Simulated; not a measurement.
**Ga: stress in a strained cell**

Ga is deformed so: equal xy, yz and zx engineering shear strains of +2 %. What stress and forces result, by LAPW, PAW and all-electron datasets made for the crystal?

Method: DFT PBE, scalar-relativistic.

**1. The starting structure**

Symmetry: Cmce, No. 64, orthorhombic system. Conventional cell: a = 4.511 Å, b = 7.645 Å, c = 4.517 Å, α = 90.00°, β = 90.00°, γ = 90.00°. Ga (site symmetry m) is surrounded by 7 Ga at 2.44 to 2.79 Å.

As a file:

```xyz
4
Lattice="2.2554 -3.8224 0.0000 2.2554 3.8224 0.0000 0.0000 0.0000 4.5167" Properties=species:S:1:pos:R:3 pbc="T T T"
Ga    2.2554    2.6566    0.3546
Ga    2.2554   -1.1658    1.9038
Ga    2.2554   -2.6566    4.1621
Ga    2.2554    1.1658    2.6129
```

Atoms are numbered in the order of the input: Ga1, Ga2, Ga3, Ga4.

**2. After the deformation**

Space group Cmce before, P-1 after.

**3. LAPW, all electrons**

input.yaml reads:

```yaml
crystal:
  lattice:
    - [2.217126, -3.7998465, -0.0156705]
    - [2.293574, 3.8449535, 0.0607775]
    - [0.045167, 0.045167, 4.5167]
  atoms:
    - { symbol: Ga, position: [0.1525, 0.8475, 0.0785] }
    - { symbol: Ga, position: [0.6525, 0.3475, 0.4215] }
    - { symbol: Ga, position: [0.8475, 0.1525, 0.9215] }
    - { symbol: Ga, position: [0.3475, 0.6525, 0.5785] }
kpoints:
  mp_grid: { grid: [9, 9, 8] }
  band_path:
    path:
      - [0.0, 0.0, 0.0]
      - [0.5, 0.0, 0.0]
      - [0.0, 0.0, -0.5]
      - [0.0, 0.0, 0.0]
      - [0.0, 0.5, 0.0]
      - [-0.5, 0.5, 0.5]
      - [0.0, 0.0, 0.0]
      - [0.0, 0.5, 0.5]
      - [-0.5, 0.5, 0.0]
    npoints: 5
scf:
  occupations: { method: fermi_dirac, width: 0.05 }
hamiltonian:
  xc: pbe
  pseudopotentials: { kind: all_electron, lapw: { basis_error: 0.001 } }
output:
  forces: true
  stress: true
  eigenvalues: true
```

The run is started by

```console
$ dft run input.yaml --threads 1 --pin off --max-ram 6144MiB --backend cpu --events-out ev --progress --plain --runs-dir out
```

Log:

```text
LAPW: plane waves up to 9.308 Å⁻¹, error target 1.0e-3 eV per atom; small_component_spin mean_spin; Ga in spheres of 1.212 Å, 21 of its electrons in bands, Dirac shells []
Engine: dft
Pseudopotentials: kind: all_electron
Pseudopotential: Ga, LAPW, valence charge 21, Koelling and Harmon's equation, gaussian nucleus
Functional definition: PBE
  parameter kappa = 0.804
  parameter beta = 0.06672455060314922
  exchange = pbe_x(kappa = kappa, mu = beta*pi^2/3)
  correlation = pbe_c(beta = beta)
Crystal: 4 atoms, lattice volume = 77.852 Å³
Basis set: ecut = 330.1248833755999 eV, 1079 PW (Γ), exchange–correlation at level 2
Bands: 51, of which v1, the nominal top of the filled ones, is band 42 counted from 1 (41 counted from 0)
Symmetry: 2 space group operations
Space group: P-1 (ITA 2), of the structure as read, at distance tolerance 4.3e-5 Å
k-points: 325 of 648
Non-local potential: Ga, projectors of the file, none
Initial density: superposition of atomic densities (chi_scale 0.1, normalization cell)
Initial wavefunctions: plane waves of lowest kinetic energy (no species holds an atomic orbital)
Functional: x = pbe(κ = 0.804, μ = 0.2195149727645171), c = pbe(β = 0.06672455060314922)
iter 1 solved again at ethr=2.74e-4 eV; its pass at ethr=1.00e-1 eV (dr2=2.30e-1 eV) is discarded
SCF iter   1: F=—  HF=-211599.456789 eV  |F-HF|=—  |Δ(HF+E_count)|=         —  Δρ=2.00e-2  dr2=2.31e-1  ethr=2.74e-4  ⟨swp⟩=2.9  Hψ=103262  notcnv=0
preconditioner: auto → LDOS  [metal: Δε(μ)=0.020 eV  Ē_g=17.143 eV  σ=0.050 eV  W_gap=0.10  n_scr=20 (ndim 8)  ℏωp=30.3 eV  f_vac=0.025  D(μ)=0.94/eV (n_scr^D=2)  β→1.0]
iter 2 solved again at ethr=2.08e-5 eV; its pass at ethr=2.74e-4 eV (dr2=1.74e-2 eV) is discarded
SCF iter   2: F=—  HF=-211599.602402 eV  |F-HF|=—  |Δ(HF+E_count)|=   1.46e-1  Δρ=3.31e-3  dr2=1.74e-2  ethr=2.08e-5  ⟨swp⟩=2.0  Hψ=83514  notcnv=0
SCF iter   3: F=—  HF=-211599.350110 eV  |F-HF|=—  |Δ(HF+E_count)|=   2.52e-1  Δρ=3.56e-3  dr2=7.42e-3  ethr=2.08e-5  ⟨swp⟩=3.0  Hψ=57890  notcnv=0
SCF iter   4: F=—  HF=-211599.324828 eV  |F-HF|=—  |Δ(HF+E_count)|=   2.53e-2  Δρ=1.16e-3  dr2=7.40e-4  ethr=8.83e-6  ⟨swp⟩=2.0  Hψ=46692  notcnv=0
SCF iter   5: F=—  HF=-211599.324472 eV  |F-HF|=—  |Δ(HF+E_count)|=         —  Δρ=2.09e-4  dr2=4.07e-5  ethr=8.81e-7  ⟨swp⟩=2.0  Hψ=46703  notcnv=0
the basis was enlarged: its passes take 117.4 KiB over the memory plan, 1 of 1 planned eigensolver slots
SCF iter   6: F=—  HF=-211599.324456 eV  |F-HF|=—  |Δ(HF+E_count)|=   1.61e-5  Δρ=4.29e-5  dr2=8.11e-7  ethr=4.85e-8  ⟨swp⟩=3.0  Hψ=48009  notcnv=0
SCF iter   7: F=—  HF=-211599.324457 eV  |F-HF|=—  |Δ(HF+E_count)|=   1.17e-6  Δρ=9.34e-6  dr2=6.22e-8  ethr=9.66e-10  ⟨swp⟩=3.0  Hψ=48708  notcnv=0
SCF iter   8: F=-211599.324456 eV  HF=-211599.324456 eV  |F-HF|=1.40e-8  |Δ(HF+E_count)|=   4.38e-7  Δρ=5.47e-6  dr2=1.64e-8  ethr=7.41e-11  ⟨swp⟩=3.0  Hψ=52075  notcnv=0
SCF 1 converged in 8 iterations: F = -211599.324456 eV  dr2 = 1.64e-8
NSCF: frozen V_eff on 41 k-points
SCF converged after 8 iterations
Free energy (F): -211599.324456 eV
Harris-Foulkes:  -211599.324456 eV  (|F-HF|=1.40e-8)
Internal energy: -211599.316742 eV  (E = F + TS)
E sigma→0 (E₀):  -211599.320599 eV
Entropy (-TS):   -0.007714 eV (-1.928 meV/atom)
Fermi energy:    11.135917 eV
--- Per-component energies (eV) ---
  E_band       = -3133.446991
  E_kinetic    = 215763.366658
  E_xc         = -8238.450151
  E_electrostatic = -419124.233249  (all electrons and nuclei)
  E_smearing   = -0.007714  (= −TS)
  E_closure    = 0.000000  (closes the sum)
  E_atoms      = -211587.778236  (free atoms, spherical and without spin; not in F)
  Σ components = -211599.324456   (vs F -211599.324456, Δ=0.00e0)
  Basis errors (estimates in eV, not in F): energy 4.1e-4 per atom: plane waves 3.8e-4 (2.2e-4 summed), levels above the bands 6.6e-68, relativity 1.0e-8, radial functions 2.6e-5, core shells 2.7e-10; eigenvalues (radial functions only) 4.3e-7; not estimated: angular momenta, meshes, grids; target (lapw.basis_error) 1.0e-3; muffin-tin radii Ga 1.212 Å
--- Forces (eV/Å), atoms counted from 1 ---
  atom   1  Ga     0.02757129    -0.47262110     0.08629499
  atom   2  Ga    -0.02286665    -0.35464408    -0.14519059
  atom   3  Ga    -0.02757129     0.47262110    -0.08629499
  atom   4  Ga     0.02286665     0.35464408     0.14519059
  max |Σ_I F_I| component: 5.55e-17 eV/Å
--- Stress (GPa, compression-positive) ---
        1.636441      -0.590155      -0.653380
       -0.590155       4.030685      -1.059143
       -0.653380      -1.059143       1.533135
  P = ⅓ Tr σ = 2.4001 GPa (24.001 kbar)
--- Band table (eV; the first three rows and the last of 325) ---
  k-point 0: bands = ["-132.6470", "-132.6459", "-132.6453", "-132.6445", "-83.3933", "-83.3911", "-83.3887", "-83.3883", "-83.3856", "-83.3843", "-83.3822", "-83.3805", "-83.3604", "-83.3585", "-83.3449", "-83.3416", "-4.0032", "-3.9979", "-3.9923", "-3.9664", "-3.9128", "-3.8811", "-3.8362", "-3.7766", "-3.7698", "-3.7423", "-3.7408", "-3.7233", "-3.7176", "-3.6907", "-3.6598", "-3.6070", "-3.5490", "-3.5280", "-3.5253", "-3.4193", "0.0727", "6.7914", "7.4575", "9.4571", "9.5586", "10.2518", "12.0550", "12.0895", "12.1134", "16.0749", "16.7616", "17.6860", "17.8503", "18.4289", "19.0004"]
  k-point 1: bands = ["-132.6470", "-132.6460", "-132.6453", "-132.6444", "-83.3933", "-83.3912", "-83.3887", "-83.3882", "-83.3855", "-83.3842", "-83.3823", "-83.3807", "-83.3604", "-83.3586", "-83.3449", "-83.3416", "-4.0162", "-3.9860", "-3.9818", "-3.9668", "-3.9127", "-3.8794", "-3.8387", "-3.8090", "-3.7669", "-3.7524", "-3.7385", "-3.7134", "-3.6967", "-3.6844", "-3.6721", "-3.5944", "-3.5490", "-3.5285", "-3.5258", "-3.4253", "0.1887", "5.5650", "8.6753", "9.5477", "9.6938", "10.3315", "11.8730", "12.1491", "12.5246", "15.2862", "15.9748", "16.8530", "17.5897", "17.9409", "18.2075"]
  k-point 2: bands = ["-132.6469", "-132.6460", "-132.6453", "-132.6444", "-83.3931", "-83.3915", "-83.3885", "-83.3880", "-83.3853", "-83.3839", "-83.3826", "-83.3813", "-83.3602", "-83.3586", "-83.3449", "-83.3416", "-4.0190", "-3.9815", "-3.9653", "-3.9624", "-3.9109", "-3.8850", "-3.8420", "-3.8260", "-3.7961", "-3.7817", "-3.7123", "-3.7033", "-3.6964", "-3.6897", "-3.6400", "-3.5728", "-3.5482", "-3.5317", "-3.5274", "-3.4435", "0.5368", "4.1751", "9.8232", "9.9127", "10.1158", "10.5500", "11.8431", "12.1957", "12.9249", "14.6487", "14.9563", "15.5170", "16.5974", "16.8984", "16.9813"]
  k-point 324: bands = ["-132.6466", "-132.6461", "-132.6453", "-132.6446", "-83.3924", "-83.3908", "-83.3905", "-83.3889", "-83.3852", "-83.3838", "-83.3817", "-83.3808", "-83.3598", "-83.3586", "-83.3451", "-83.3419", "-4.0338", "-3.9945", "-3.9740", "-3.9476", "-3.9270", "-3.8929", "-3.8761", "-3.8366", "-3.8227", "-3.7543", "-3.7509", "-3.6703", "-3.6532", "-3.6245", "-3.6061", "-3.5823", "-3.5576", "-3.5483", "-3.4938", "-3.4685", "1.7911", "3.9961", "6.3669", "7.5600", "9.7180", "10.1189", "12.2260", "12.7046", "13.9964", "14.7735", "16.2640", "17.0975", "18.5041", "19.3412", "20.0773"]
```

Run time: 6.9 min. Hardware: 1 thread of Arm Neoverse V1, shared host; peak memory 2.1 GiB.

Read from it: pressure 2.40 GPa; no gap; largest force 0.481 eV/Å.

**4. PAW with frozen cores**

input.yaml reads:

```yaml
crystal:
  lattice:
    - [2.217126, -3.7998465, -0.0156705]
    - [2.293574, 3.8449535, 0.0607775]
    - [0.045167, 0.045167, 4.5167]
  atoms:
    - { symbol: Ga, position: [0.1525, 0.8475, 0.0785] }
    - { symbol: Ga, position: [0.6525, 0.3475, 0.4215] }
    - { symbol: Ga, position: [0.8475, 0.1525, 0.9215] }
    - { symbol: Ga, position: [0.3475, 0.6525, 0.5785] }
kpoints:
  mp_grid: { grid: [9, 9, 8] }
scf:
  occupations: { method: fermi_dirac, width: 0.05 }
hamiltonian:
  xc: pbe
  pseudopotentials: { kind: paw }
output:
  forces: true
  stress: true
  eigenvalues: true
  efg: { contact_densities: true }
```

The run is started by

```console
$ dft run input.yaml --threads 1 --pin off --max-ram 6144MiB --backend cpu --events-out ev --progress --plain --runs-dir out
```

Log:

```text
[... 1 set-up line as earlier in the session ...]
Pseudopotentials: kind: paw
Pseudopotential: Ga, paw, valence charge 13, recommended cutoff 420 eV (normal)
[... 5 set-up lines as earlier in the session ...]
Crystal: 4 atoms, lattice volume = 77.852 Å³
Basis set: ecut = 420 eV, 1527 PW (Γ), exchange–correlation on 60×60×64 points (8 copies of the dense FFT grid, shifted against one another)
Bands: 32, of which v1, the nominal top of the filled ones, is band 26 counted from 1 (25 counted from 0)
[... 2 set-up lines as earlier in the session ...]
k-points: 325 of 648
Non-local potential: Ga, projectors of the file, l = 0: 2, l = 1: 2, l = 2: 3, l = 3: 1
PAW form: soft (Blöchl's): semilocal exchange-correlation on the pseudo side does not see the compensation charge
PAW one-centre angular grid: Ga, 590 points (default); XC on 64 Gauss nodes
Initial density: superposition of atomic densities (neutral atoms: chi_scale 0, normalization atom), corrected by the library's trained network
Initial wavefunctions: pseudopotential atomic-orbital guess
[... 1 set-up line as earlier in the session ...]
SCF iter   1: F=—  HF=-15132.020569 eV  |F-HF|=—  |Δ(HF+E_count)|=         —  Δρ=1.49e-3  dr2=2.01e-3  ethr=1.77e-3  ⟨swp⟩=6.0  Hψ=41100  notcnv=0  defer=20
preconditioner: auto → Kerker (q_TF=auto, 2.551 Å⁻¹)  [metal: Δε(μ)=0.017 eV  Ē_g=16.144 eV  σ=0.050 eV  W_gap=0.09  n_scr=20 (ndim 8)  ℏωp=30.3 eV  f_vac=0.005  D(μ)=0.95/eV (n_scr^D=2)]
SCF iter   2: F=—  HF=-15132.018210 eV  |F-HF|=—  |Δ(HF+E_count)|=   2.36e-3  Δρ=9.39e-4  dr2=9.31e-4  ethr=3.86e-6  ⟨swp⟩=2.0  Hψ=19583  notcnv=0  defer=30
SCF iter   3: F=—  HF=-15132.018007 eV  |F-HF|=—  |Δ(HF+E_count)|=   2.03e-4  Δρ=5.29e-4  dr2=4.05e-4  ethr=1.79e-6  ⟨swp⟩=2.0  Hψ=16610  notcnv=0  defer=30
SCF iter   4: F=—  HF=-15132.017987 eV  |F-HF|=—  |Δ(HF+E_count)|=   2.03e-5  Δρ=2.70e-4  dr2=6.12e-5  ethr=7.80e-7  ⟨swp⟩=3.0  Hψ=18538  notcnv=0  defer=30
SCF iter   5: F=—  HF=-15132.017972 eV  |F-HF|=—  |Δ(HF+E_count)|=   1.48e-5  Δρ=1.14e-4  dr2=7.37e-6  ethr=1.18e-7  ⟨swp⟩=2.0  Hψ=18571  notcnv=0  defer=30
SCF iter   6: F=—  HF=-15132.017971 eV  |F-HF|=—  |Δ(HF+E_count)|=   1.06e-6  Δρ=2.08e-5  dr2=2.93e-7  ethr=1.42e-8  ⟨swp⟩=2.0  Hψ=18555  notcnv=0  defer=30
SCF iter   7: F=—  HF=-15132.017971 eV  |F-HF|=—  |Δ(HF+E_count)|=   3.11e-8  Δρ=1.35e-5  dr2=9.21e-8  ethr=1.92e-10  ⟨swp⟩=7.6  Hψ=51409  notcnv=0
SCF iter   8: F=-15132.017971 eV  HF=-15132.017971 eV  |F-HF|=5.68e-8  |Δ(HF+E_count)|=   5.13e-8  Δρ=1.00e-5  dr2=4.42e-8  ethr=1.77e-10  ⟨swp⟩=4.2  Hψ=37671  notcnv=0
SCF 1 converged in 8 iterations: F = -15132.017971 eV  dr2 = 4.42e-8
SCF converged after 8 iterations
Free energy (F): -15132.017971 eV
Harris-Foulkes:  -15132.017971 eV  (|F-HF|=5.68e-8)
Internal energy: -15132.010247 eV  (E = F + TS)
E sigma→0 (E₀):  -15132.014109 eV
Entropy (-TS):   -0.007724 eV (-1.931 meV/atom)
Fermi energy:    9.142828 eV
--- Per-component energies (eV) ---
  E_band       = -175.064072
  E_kinetic    = 461.657714
  E_local      = -7562.577162  (includes V_loc(G=0)·N_el)
  E_nonlocal   = 1690.512437
  E_hartree    = 3548.297687
  E_xc         = -277.758191
  E_vxc        = -233.335681  (∫ρ·V_xc dr)
  E_paw        = -7945.339263  (= ΣΔE_a)
  E_vpaw       = -1627.939942  (= ΣTr[D̂ρ^β])
  E_aug_tail   = -0.000411  (compensation charges beyond the density's cutoff)
  E_ewald      = -5046.803057
  E_smearing   = -0.007724  (= −TS)
  E_closure    = -0.000000  (closes the sum)
  Σ components = -15132.017971   (vs F -15132.017971, Δ=0.00e0)
--- Forces (eV/Å), atoms counted from 1 ---
  atom   1  Ga     0.02761590    -0.47417406     0.08674902
  atom   2  Ga    -0.02294648    -0.35613727    -0.14558666
  atom   3  Ga    -0.02761590     0.47417406    -0.08674902
  atom   4  Ga     0.02294648     0.35613727     0.14558666
  max |Σ_I F_I| component: 0.00e0 eV/Å
--- Stress (GPa, compression-positive) ---
        1.611952      -0.589453      -0.652932
       -0.589453       4.023170      -1.058819
       -0.652932      -1.058819       1.505830
  P = ⅓ Tr σ = 2.3803 GPa (23.803 kbar)
--- PAW observables at the nuclei: V_zz in 10²¹ V/m², potentials from the cell's mean, atoms counted from 1 ---
  atom   1  Ga V_zz =    -5.922909   η = 0.2342   by run symmetry: allowed
            electrostatic potential = -4132.377504 V   contact ρ = 187432.002068 e/Å³
  atom   2  Ga V_zz =    -4.954053   η = 0.1710   by run symmetry: allowed
            electrostatic potential = -4132.374773 V   contact ρ = 187432.231264 e/Å³
  atom   3  Ga V_zz =    -5.922909   η = 0.2342   by run symmetry: allowed
            electrostatic potential = -4132.377504 V   contact ρ = 187432.002068 e/Å³
  atom   4  Ga V_zz =    -4.954053   η = 0.1710   by run symmetry: allowed
            electrostatic potential = -4132.374773 V   contact ρ = 187432.231264 e/Å³
--- Band table (eV; the first three rows and the last of 325) ---
  k-point 0: bands = ["-5.9992", "-5.9934", "-5.9892", "-5.9623", "-5.9102", "-5.8787", "-5.8329", "-5.7741", "-5.7667", "-5.7396", "-5.7368", "-5.7197", "-5.7134", "-5.6865", "-5.6566", "-5.6045", "-5.5454", "-5.5239", "-5.5231", "-5.4150", "-1.9200", "4.7982", "5.4638", "7.4621", "7.5657", "8.2601", "10.0631", "10.0964", "10.1203", "14.0792", "14.7660", "15.6899"]
  k-point 1: bands = ["-6.0119", "-5.9827", "-5.9778", "-5.9627", "-5.9101", "-5.8770", "-5.8353", "-5.8063", "-5.7637", "-5.7489", "-5.7355", "-5.7096", "-5.6927", "-5.6804", "-5.6691", "-5.5916", "-5.5454", "-5.5251", "-5.5230", "-5.4210", "-1.8040", "3.5715", "6.6820", "7.5528", "7.7007", "8.3398", "9.8801", "10.1565", "10.5317", "13.2911", "13.9804", "14.8584"]
  k-point 2: bands = ["-6.0146", "-5.9775", "-5.9617", "-5.9588", "-5.9082", "-5.8822", "-5.8395", "-5.8223", "-5.7928", "-5.7784", "-5.7092", "-5.7004", "-5.6928", "-5.6860", "-5.6360", "-5.5697", "-5.5448", "-5.5286", "-5.5242", "-5.4392", "-1.4561", "2.1815", "7.8288", "7.9193", "8.1228", "8.5584", "9.8494", "10.2028", "10.9315", "12.6547", "12.9628", "13.5230"]
  k-point 324: bands = ["-6.0293", "-5.9910", "-5.9705", "-5.9440", "-5.9236", "-5.8900", "-5.8722", "-5.8337", "-5.8195", "-5.7514", "-5.7477", "-5.6674", "-5.6500", "-5.6214", "-5.6024", "-5.5791", "-5.5539", "-5.5447", "-5.4901", "-5.4646", "-0.2024", "2.0024", "4.3734", "5.5668", "7.7253", "8.1265", "10.2322", "10.7110", "12.0025", "12.7799", "14.2701", "15.1034"]
```

Run time: 55 s. Hardware: 1 thread of Arm Neoverse V1, shared host; peak memory 0.77 GiB.

This run gives: pressure 2.38 GPa; no gap; largest force 0.483 eV/Å; Vzz Ga1 -5.92 (η = 0.23), Ga2 -4.95 (η = 0.17) (10²¹ V/m²).

(Continued in part 2 of 2.)
